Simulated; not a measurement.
**Ag: a strain scan**

This session takes Ag and sets out to see how energy and stress answer to the strain pattern (0, 1, 0, 0, 0, 0).

Computed with an electronic-structure code (DFT PBE, scalar-relativistic, plane waves, PAW, unless a step's input says otherwise).

1 further run of the same task is left out (it didn't finish).

### 1 The structure to begin with

Symmetry: Fm-3m, No. 225, cubic system. Conventional cell: a = 4.086 Å, b = 4.086 Å, c = 4.086 Å, α = 90.00°, β = 90.00°, γ = 90.00°. Around Ag (site symmetry m-3m) lie 12 Ag at 2.89 Å.

Structure file:

```
CELL_PARAMETERS angstrom
0.00000 2.04310 2.04310
2.04310 0.00000 2.04310
2.04310 2.04310 0.00000
ATOMIC_POSITIONS crystal
Ag 0.00000 0.00000 0.00000
```

Source of the structure: the Crystallography Open Database.

### 2 Quick check of gap, pressure and forces

input.yaml reads:

```yaml
crystal:
  lattice:
    - [0.0, 2.0431, 2.0431]
    - [2.0431, 0.0, 2.0431]
    - [2.0431, 2.0431, 0.0]
  atoms:
    - { symbol: Ag, position: [0.0, 0.0, 0.0] }
basis:
  ecutwfc: 420
kpoints:
  mp_grid: { grid: [8, 8, 8] }
hamiltonian:
  xc: pbe
scf:
  occupations: { method: gaussian, width: 0.1 }
output:
  forces: true
  stress: true
  eigenvalues: true
```

The run is started by

```console
$ dft run input.yaml --threads 1 --pin off --max-ram 2560MiB --backend cpu --events-out ev --progress --plain --runs-dir out
```

Standard output (excerpt; [...] marks lines left out):

```text
Warning: RAYON_NUM_THREADS=1 ignored (pool sized by the plan → 1); use --threads N
[...]
Pseudopotentials: kind: paw
Pseudopotential: Ag, paw, valence charge 19, recommended cutoff 420 eV (normal), Ag.paw
Functional definition: PBE
[...]
Crystal: 1 atoms, lattice volume = 17.057 Å³
Basis set: ecut = 420 eV, 331 PW (Γ), exchange–correlation on 40×40×40 points (8 copies of the dense FFT grid, shifted against one another)
Bands: 14, of which v1, the nominal top of the filled ones, is band 10 counted from 1 (9 counted from 0)
Symmetry: 48 space group operations
Space group: Fm-3m (ITA 225), of the structure as read, at distance tolerance 2.6e-5 Å
k-points: 29 of 512
[...]
SCF iter   1: F=—  HF=-7590.513442 eV  |F-HF|=—  |Δ(HF+E_count)|=         —  Δρ=1.04e-3  dr2=8.33e-5  ethr=1.77e-3  ⟨swp⟩=4.5  Hψ=2001  notcnv=0
[...]
SCF iter   6: F=-7590.513668 eV  HF=-7590.513668 eV  |F-HF|=8.86e-10  |Δ(HF+E_count)|=   9.72e-8  Δρ=2.82e-6  dr2=5.01e-10  ethr=1.76e-10  ⟨swp⟩=2.8  Hψ=1374  notcnv=0
[...]
SCF converged after 6 iterations
Free energy (F): -7590.513668 eV
[...]
E sigma→0 (E₀):  -7590.512150 eV
Entropy (-TS):   -0.003036 eV (-3.036 meV/atom)
Fermi energy:    17.171861 eV
[...]
--- Forces (eV/Å), atoms counted from 1 ---
  atom   1  Ag    -0.00000000     0.00000000    -0.00000000
[...]
--- Stress (GPa, compression-positive) ---
        5.230411       0.000000      -0.000000
        0.000000       5.230411       0.000000
        0.000000       0.000000       5.230411
  P = ⅓ Tr σ = 5.2304 GPa (52.304 kbar)
--- Band table (eV; the first three rows and the last of 29) ---
  k-point 0: bands = ["-74.5957", "-37.9877", "-37.9877", "-37.9877", "9.5787", "12.5793", "12.5793", "12.5793", "13.6183", "13.6183", "33.2430", "36.8209", "36.8209", "36.8209"]
[...]
```

Run time: 1 s. Hardware: 1 thread of Arm Neoverse N1, shared host; peak memory 0.24 GiB.

The cell is taken as given, not relaxed at this level.

### 3 The reference: the undisturbed cell on the scan's mesh

input.yaml reads:

```yaml
crystal:
  lattice:
    - [0.0, 2.0431, 2.0431]
    - [2.0431, 0.0, 2.0431]
    - [2.0431, 2.0431, 0.0]
  atoms:
    - { symbol: Ag, position: [0.0, 0.0, 0.0] }
basis:
  ecutwfc: 420
kpoints:
  mp_grid: { grid: [20, 20, 20] }
hamiltonian:
  xc: pbe
scf:
  occupations: { method: gaussian, width: 0.15 }
output:
  forces: true
  stress: true
  eigenvalues: true
  write_density: true
  write_potential: true
  elf: true
  volumetric_format: npy
```

The run is started by

```console
$ dft run input.yaml --threads 1 --pin off --max-ram 2560MiB --backend cpu --events-out ev --progress --plain --runs-dir out
```

Standard output (excerpt; [...] marks lines left out):

```text
Warning: RAYON_NUM_THREADS=1 ignored (pool sized by the plan → 1); use --threads N
[...]
[... 3 set-up lines as earlier in the session ...]
[...]
Crystal: 1 atoms, lattice volume = 17.057 Å³
Basis set: ecut = 420 eV, 331 PW (Γ), exchange–correlation on 40×40×40 points (8 copies of the dense FFT grid, shifted against one another)
Bands: 14, of which v1, the nominal top of the filled ones, is band 10 counted from 1 (9 counted from 0)
[... 2 set-up lines as earlier in the session ...]
k-points: 256 of 8000
[...]
SCF iter   1: F=—  HF=-7590.546105 eV  |F-HF|=—  |Δ(HF+E_count)|=         —  Δρ=8.34e-4  dr2=1.82e-5  ethr=1.77e-3  ⟨swp⟩=4.4  Hψ=17349  notcnv=0
[...]
SCF iter   6: F=-7590.546330 eV  HF=-7590.546330 eV  |F-HF|=1.26e-9  |Δ(HF+E_count)|=   6.86e-9  Δρ=3.17e-6  dr2=1.65e-9  ethr=1.45e-11  ⟨swp⟩=4.7  Hψ=17600  notcnv=0
[...]
SCF converged after 6 iterations
Free energy (F): -7590.546330 eV
[...]
E sigma→0 (E₀):  -7590.545196 eV
Entropy (-TS):   -0.002269 eV (-2.269 meV/atom)
Fermi energy:    17.368197 eV
[...]
--- Forces (eV/Å), atoms counted from 1 ---
  atom   1  Ag    -0.00000000     0.00000000     0.00000000
[...]
--- Stress (GPa, compression-positive) ---
        4.676153       0.000000      -0.000000
        0.000000       4.676153       0.000000
       -0.000000      -0.000000       4.676153
  P = ⅓ Tr σ = 4.6762 GPa (46.762 kbar)
--- Band table (eV; the first three rows and the last of 256) ---
  k-point 0: bands = ["-74.6056", "-37.9970", "-37.9970", "-37.9970", "9.5781", "12.5732", "12.5732", "12.5732", "13.6114", "13.6114", "33.2420", "36.8205", "36.8205", "36.8205"]
[...]
```

It took 6.7 s on 1 thread of Arm Neoverse N1, shared host; peak memory 0.32 GiB.

The maps below are laid out on this run's own conventional cell (a, b, c = 4.086, 4.086, 4.086 Å).

Density in a lattice plane of the grid's cell (edges 4.09 and 4.09 Å, at 0.000 of the third edge), which holds Ag.

Ten even steps from '0' (0.10 e/Å³) to '9' (21.11 e/Å³):
```
875310000000000000001357
543210000000000000001234
221000000000000000000012
000000000000000000000000
000000000000000000000000
000000000000000000000000
000000000012221000000000
000000001234543210000000
000000001357875310000000
000000001368986310000000
000000001357875310000000
000000001234543210000000
000000000012221000000000
000000000000000000000000
000000000000000000000000
000000000000000000000000
221000000000000000000012
543210000000000000001234
875310000000000000001357
986310000000000000001368
```
Columns run along the first of these edges and rows up along the second, over one cell in 24 and 20 even steps from the bottom left corner. Atoms in the plane (fractional): Ag at (0.00, 0.00), Ag at (0.50, 0.50).

ELF in the same plane.

Ten even steps from ' ' (0.16) to '@' (0.87):
```
@@%%##**==::..                      ..::==**##%%
##****++--::                          ::--++****
++++==--::..                          ..::--==++
----::..                                  ..::--
....                  ......                  ..
                  ..::------::..                
              ..::--==++++++==--::..            
              ::--++****##****++--::            
            ..::==**##%%@@%%##**==::..          
            ..--==**##@@@@@@##**==--..          
            ..::==**##%%@@%%##**==::..          
              ::--++****##****++--::            
              ..::--==++++++==--::..            
                  ..::------::..                
....                  ......                  ..
----::..                                  ..::--
++++==--::..                          ..::--==++
##****++--::                          ::--++****
@@%%##**==::..                      ..::==**##%%
@@@@##**==--..                      ..--==**##@@
```
Columns run along the first of these edges and rows up along the second, over one cell in 24 and 20 even steps from the bottom left corner. Atoms in the plane (fractional): Ag at (0.00, 0.00), Ag at (0.50, 0.50).

Both are smooth fields of the valence electrons: close to the nuclei they are not physical.

The reference gives a free energy of -7590.5463 eV, pressure 4.68 GPa, largest force 0.000 eV/Å and gap on the mesh none (metal).

### 4 Variant: dispersion d4, occupations.method tetrahedron, width left out

input.yaml reads:

```yaml
crystal:
  lattice:
    - [0.0, 2.0431, 2.0431]
    - [2.0431, 0.0, 2.0431]
    - [2.0431, 2.0431, 0.0]
  atoms:
    - { symbol: Ag, position: [0.0, 0.0, 0.0] }
basis:
  ecutwfc: 420
kpoints:
  mp_grid: { grid: [20, 20, 20] }
hamiltonian:
  xc: pbe
  dispersion: d4
scf:
  occupations: { method: tetrahedron }
output:
  forces: true
  eigenvalues: true
  stress: true
```

The run is started by

```console
$ dft run input.yaml --threads 1 --pin off --max-ram 2560MiB --backend cpu --events-out ev --progress --plain --runs-dir out
```

Standard output (excerpt; [...] marks lines left out):

```text
Warning: output.forces, output.stress, relax.cell or npt_langevin: where a Kohn–Sham band that disperses or a degenerate level is filled in part under the method tetrahedron, the forces or the stress that this run publishes need not agree with its energy (scf.occupations.method in the [...]
Warning: RAYON_NUM_THREADS=1 ignored (pool sized by the plan → 1); use --threads N
[...]
[... 3 set-up lines as earlier in the session ...]
[...]
Crystal: 1 atoms, lattice volume = 17.057 Å³
Basis set: ecut = 420 eV, 331 PW (Γ), exchange–correlation on 40×40×40 points (8 copies of the dense FFT grid, shifted against one another)
Bands: 14, of which v1, the nominal top of the filled ones, is band 10 counted from 1 (9 counted from 0)
[... 2 set-up lines as earlier in the session ...]
k-points: 256 of 8000
[...]
SCF iter   1: F=—  HF=-7591.110779 eV  |F-HF|=—  |Δ(HF+E_count)|=         —  Δρ=8.23e-4  dr2=1.43e-5  ethr=1.77e-3  ⟨swp⟩=4.9  Hψ=18954  notcnv=0
[...]
SCF iter   5: F=-7591.111007 eV  HF=-7591.111007 eV  |F-HF|=3.00e-9  |Δ(HF+E_count)|=   2.77e-7  Δρ=9.22e-6  dr2=5.91e-9  ethr=5.26e-10  ⟨swp⟩=2.9  Hψ=14099  notcnv=0
[...]
SCF converged after 5 iterations
Stability not checked: this state was not tested for a lower state beside it, because cold or Methfessel-Paxton smearing, or corrected tetrahedra, fill the levels in a way that the test cannot read (fill_not_monotonic; see scf.lower_state_search)
Free energy (F): -7591.111007 eV
[...]
E sigma→0 (E₀):  -7591.111007 eV
Fermi energy:    17.411690 eV
[...]
--- Forces (eV/Å), atoms counted from 1 ---
  atom   1  Ag    -0.00000000     0.00000000    -0.00000000
[...]
--- Stress (GPa, compression-positive) ---
       -0.344727      -0.000000       0.000000
       -0.000000      -0.344727       0.000000
        0.000000      -0.000000      -0.344727
  P = ⅓ Tr σ = -0.3447 GPa (-3.447 kbar)
--- Band table (eV; the first three rows and the last of 256) ---
  k-point 0: bands = ["-74.6081", "-37.9994", "-37.9994", "-37.9994", "9.5779", "12.5715", "12.5715", "12.5715", "13.6096", "13.6096", "33.2418", "36.8203", "36.8203", "36.8203"]
[...]
```

Run time: 5.2 s. Hardware: 1 thread of Arm Neoverse N1, shared host; peak memory 0.31 GiB.

```
    run     ending                                           energy change  pressure (GPa)  gap (eV)  force (eV/Å)  cycles   time
 step 3  converged                                                       0             4.7      0.00          0.00       6  6.7 s
variant  converged  -565.8 meV/atom (σ→0) (offset of the dispersion model)            -0.3      0.00          0.00       5  5.2 s
```

Changing the dispersion term and smearing moves the energy by -565.8 meV/atom (σ→0 values), and the pressure goes from 4.7 to -0.3 GPa.

### 5 Setting up a strain scan

The cell is strained by ε times the Voigt pattern (0, 1, 0, 0, 0, 0) (xx, yy, zz, yz, xz, xy; engineering shear), with fractional coordinates fixed (clamped ions). The stress on the pattern is the sum of the stress components weighted by it, tension positive.

### 6 At ε = -0.0200

input.yaml reads:

```yaml
crystal:
  lattice:
    - [0.0, 2.002238, 2.0431]
    - [2.0431, 0.0, 2.0431]
    - [2.0431, 2.002238, 0.0]
  atoms:
    - { symbol: Ag, position: [0.0, 0.0, 0.0] }
basis:
  ecutwfc: 420
kpoints:
  mp_grid: { grid: [20, 20, 20] }
hamiltonian:
  xc: pbe
scf:
  occupations: { method: gaussian, width: 0.15 }
output:
  forces: true
  stress: true
  eigenvalues: true
```

The run is started by

```console
$ dft run input.yaml --threads 1 --pin off --max-ram 2560MiB --backend cpu --events-out ev --progress --plain --runs-dir out
```

Standard output (excerpt; [...] marks lines left out):

```text
Warning: RAYON_NUM_THREADS=1 ignored (pool sized by the plan → 1); use --threads N
[...]
[... 3 set-up lines as earlier in the session ...]
[...]
Crystal: 1 atoms, lattice volume = 16.716 Å³
Basis set: ecut = 420 eV, 331 PW (Γ), exchange–correlation on 40×40×40 points (8 copies of the dense FFT grid, shifted against one another)
Bands: 14, of which v1, the nominal top of the filled ones, is band 10 counted from 1 (9 counted from 0)
Symmetry: 16 space group operations
Space group: I4/mmm (ITA 139), of the structure as read, at distance tolerance 2.6e-5 Å
k-points: 641 of 8000
[...]
SCF iter   1: F=—  HF=-7590.532978 eV  |F-HF|=—  |Δ(HF+E_count)|=         —  Δρ=8.94e-4  dr2=2.83e-5  ethr=1.77e-3  ⟨swp⟩=4.4  Hψ=43714  notcnv=0
[...]
SCF iter   6: F=-7590.533170 eV  HF=-7590.533170 eV  |F-HF|=2.00e-11  |Δ(HF+E_count)|=   1.55e-9  Δρ=4.67e-7  dr2=2.95e-11  ethr=2.98e-11  ⟨swp⟩=2.9  Hψ=27791  notcnv=0
[...]
SCF converged after 6 iterations
Free energy (F): -7590.533170 eV
[...]
E sigma→0 (E₀):  -7590.532028 eV
Entropy (-TS):   -0.002285 eV (-2.285 meV/atom)
Fermi energy:    17.839508 eV
[...]
--- Forces (eV/Å), atoms counted from 1 ---
  atom   1  Ag     0.00000000    -0.00000000    -0.00000000
[...]
--- Stress (GPa, compression-positive) ---
        6.943793      -0.000000       0.000000
       -0.000000       7.741030      -0.000000
        0.000000      -0.000000       6.943793
  P = ⅓ Tr σ = 7.2095 GPa (72.095 kbar)
--- Band table (eV; the first three rows and the last of 641) ---
  k-point 0: bands = ["-74.1948", "-37.5795", "-37.5795", "-37.5785", "9.8928", "12.9212", "12.9212", "13.0495", "13.9703", "14.1049", "33.7492", "37.3384", "37.3384", "37.6370"]
[...]
```

It took 12 s on 1 thread of Arm Neoverse N1, shared host; peak memory 0.39 GiB.

### 7 ε = 0.0150

input.yaml, as its differences from that of step 6:

```diff
@@ -2,5 +2,5 @@
   lattice:
-    - [0.0, 2.002238, 2.0431]
+    - [0.0, 2.0737465, 2.0431]
     - [2.0431, 0.0, 2.0431]
-    - [2.0431, 2.002238, 0.0]
+    - [2.0431, 2.0737465, 0.0]
   atoms:
```

The run is started by

```console
$ dft run input.yaml --threads 1 --pin off --max-ram 2560MiB --backend cpu --events-out ev --progress --plain --runs-dir out
```

Standard output (excerpt; [...] marks lines left out):

```text
Warning: RAYON_NUM_THREADS=1 ignored (pool sized by the plan → 1); use --threads N
[...]
[... 3 set-up lines as earlier in the session ...]
[...]
Crystal: 1 atoms, lattice volume = 17.313 Å³
Basis set: ecut = 420 eV, 331 PW (Γ), exchange–correlation on 40×40×40 points (8 copies of the dense FFT grid, shifted against one another)
Bands: 14, of which v1, the nominal top of the filled ones, is band 10 counted from 1 (9 counted from 0)
[... 2 set-up lines as earlier in the session ...]
k-points: 641 of 8000
[...]
SCF iter   1: F=—  HF=-7590.551890 eV  |F-HF|=—  |Δ(HF+E_count)|=         —  Δρ=8.07e-4  dr2=1.54e-5  ethr=1.77e-3  ⟨swp⟩=4.5  Hψ=43644  notcnv=0
[...]
SCF iter   6: F=-7590.552110 eV  HF=-7590.552110 eV  |F-HF|=1.48e-9  |Δ(HF+E_count)|=   5.35e-9  Δρ=3.41e-6  dr2=1.95e-9  ethr=2.73e-11  ⟨swp⟩=2.7  Hψ=28740  notcnv=0
[...]
SCF converged after 6 iterations
Free energy (F): -7590.552110 eV
[...]
E sigma→0 (E₀):  -7590.550973 eV
Entropy (-TS):   -0.002274 eV (-2.274 meV/atom)
Fermi energy:    17.032615 eV
[...]
--- Forces (eV/Å), atoms counted from 1 ---
  atom   1  Ag    -0.00000000    -0.00000000     0.00000000
[...]
--- Stress (GPa, compression-positive) ---
        3.198656      -0.000000       0.000000
       -0.000000       2.589090      -0.000000
        0.000000      -0.000000       3.198656
  P = ⅓ Tr σ = 2.9955 GPa (29.955 kbar)
--- Band table (eV; the first three rows and the last of 641) ---
  k-point 0: bands = ["-74.9030", "-38.2996", "-38.2990", "-38.2990", "9.3511", "12.2298", "12.3220", "12.3220", "13.2532", "13.3491", "32.8805", "36.2424", "36.4353", "36.4353"]
[...]
```

It took 12 s on 1 thread of Arm Neoverse N1, shared host; peak memory 0.4 GiB.

### 8 Point ε = -0.0100

input.yaml, as its differences from that of step 7:

```diff
@@ -2,5 +2,5 @@
   lattice:
-    - [0.0, 2.0737465, 2.0431]
+    - [0.0, 2.022669, 2.0431]
     - [2.0431, 0.0, 2.0431]
-    - [2.0431, 2.0737465, 0.0]
+    - [2.0431, 2.022669, 0.0]
   atoms:
```

The run is started by

```console
$ dft run input.yaml --threads 1 --pin off --max-ram 2560MiB --backend cpu --events-out ev --progress --plain --runs-dir out
```

Standard output (excerpt; [...] marks lines left out):

```text
[...]
SCF converged after 6 iterations
Free energy (F): -7590.540564 eV
[...]
E sigma→0 (E₀):  -7590.539423 eV
Entropy (-TS):   -0.002282 eV (-2.282 meV/atom)
Fermi energy:    17.600575 eV
[...]
--- Forces (eV/Å), atoms counted from 1 ---
  atom   1  Ag     0.00000000     0.00000000    -0.00000000
[...]
--- Stress (GPa, compression-positive) ---
        5.766014       0.000000       0.000000
        0.000000       6.165740       0.000000
        0.000000       0.000000       5.766014
  P = ⅓ Tr σ = 5.8993 GPa (58.993 kbar)
--- Band table (eV; the first three rows and the last of 641) ---
  k-point 0: bands = ["-74.4023", "-37.7904", "-37.7904", "-37.7899", "9.7337", "12.7453", "12.7453", "12.8087", "13.7895", "13.8558", "33.4919", "37.0788", "37.0788", "37.2219"]
[...]
```

It took 12 s on 1 thread of Arm Neoverse N1, shared host; peak memory 0.4 GiB.

### 9 Point ε = 0.0050

input.yaml, as its differences from that of step 8:

```diff
@@ -2,5 +2,5 @@
   lattice:
-    - [0.0, 2.022669, 2.0431]
+    - [0.0, 2.0533155, 2.0431]
     - [2.0431, 0.0, 2.0431]
-    - [2.0431, 2.022669, 0.0]
+    - [2.0431, 2.0533155, 0.0]
   atoms:
```

The run is started by

```console
$ dft run input.yaml --threads 1 --pin off --max-ram 2560MiB --backend cpu --events-out ev --progress --plain --runs-dir out
```

Standard output (excerpt; [...] marks lines left out):

```text
[...]
SCF converged after 6 iterations
Free energy (F): -7590.548629 eV
[...]
E sigma→0 (E₀):  -7590.547495 eV
Entropy (-TS):   -0.002268 eV (-2.268 meV/atom)
Fermi energy:    17.254663 eV
[...]
--- Forces (eV/Å), atoms counted from 1 ---
  atom   1  Ag     0.00000000    -0.00000000     0.00000000
[...]
--- Stress (GPa, compression-positive) ---
        4.163591       0.000000       0.000000
        0.000000       3.960883       0.000000
        0.000000       0.000000       4.163591
  P = ⅓ Tr σ = 4.0960 GPa (40.960 kbar)
--- Band table (eV; the first three rows and the last of 641) ---
  k-point 0: bands = ["-74.7057", "-38.0989", "-38.0986", "-38.0986", "9.5016", "12.4575", "12.4886", "12.4886", "13.4909", "13.5233", "33.1198", "36.6247", "36.6918", "36.6918"]
[...]
```

It took 12 s on 1 thread of Arm Neoverse N1, shared host; peak memory 0.4 GiB.

### 10 Variant: chi_scale 0.1

input.yaml, as its differences from that of step 9:

```diff
@@ -15,5 +15,6 @@
   occupations: { method: gaussian, width: 0.15 }
+  initial_density: { chi_scale: 0.1 }
 output:
   forces: true
+  eigenvalues: true
   stress: true
-  eigenvalues: true
```

The run is started by

```console
$ dft run input.yaml --threads 1 --pin off --max-ram 2560MiB --backend cpu --events-out ev --progress --plain --runs-dir out
```

Standard output (excerpt; [...] marks lines left out):

```text
Warning: RAYON_NUM_THREADS=1 ignored (pool sized by the plan → 1); use --threads N
[...]
[... 3 set-up lines as earlier in the session ...]
[...]
Crystal: 1 atoms, lattice volume = 17.142 Å³
Basis set: ecut = 420 eV, 331 PW (Γ), exchange–correlation on 40×40×40 points (8 copies of the dense FFT grid, shifted against one another)
Bands: 14, of which v1, the nominal top of the filled ones, is band 10 counted from 1 (9 counted from 0)
[... 2 set-up lines as earlier in the session ...]
k-points: 641 of 8000
[...]
SCF iter   1: F=—  HF=-7590.789627 eV  |F-HF|=—  |Δ(HF+E_count)|=         —  Δρ=7.01e-2  dr2=9.06e-1  ethr=3.10e-3  ⟨swp⟩=4.1  Hψ=42737  notcnv=0
[...]
SCF iter   7: F=-7590.548629 eV  HF=-7590.548629 eV  |F-HF|=2.20e-10  |Δ(HF+E_count)|=   5.25e-9  Δρ=1.50e-6  dr2=3.25e-10  ethr=1.49e-10  ⟨swp⟩=2.0  Hψ=27106  notcnv=0
[...]
SCF converged after 7 iterations
Free energy (F): -7590.548629 eV
[...]
E sigma→0 (E₀):  -7590.547495 eV
Entropy (-TS):   -0.002268 eV (-2.268 meV/atom)
Fermi energy:    17.254647 eV
[...]
--- Forces (eV/Å), atoms counted from 1 ---
  atom   1  Ag     0.00000000     0.00000000    -0.00000000
[...]
--- Stress (GPa, compression-positive) ---
        4.163639       0.000000       0.000000
        0.000000       3.960932       0.000000
        0.000000       0.000000       4.163639
  P = ⅓ Tr σ = 4.0961 GPa (40.961 kbar)
--- Band table (eV; the first three rows and the last of 641) ---
  k-point 0: bands = ["-74.7058", "-38.0989", "-38.0987", "-38.0987", "9.5016", "12.4574", "12.4886", "12.4886", "13.4908", "13.5233", "33.1198", "36.6247", "36.6918", "36.6918"]
[...]
```

It took 16 s on 1 thread of Arm Neoverse N1, shared host; peak memory 0.38 GiB.

```
    run     ending  energy change  pressure (GPa)  gap (eV)  force (eV/Å)  cycles  time
 step 9  converged              0             4.1      0.00          0.00       6  12 s
variant  converged   0.0 meV/atom             4.1      0.00          0.00       7  16 s
```

The changed start doesn't alter the result here (within 0.5 meV/atom). Cost: 7 SCF cycles against 6.

(Part 1 of 2 ends here.)
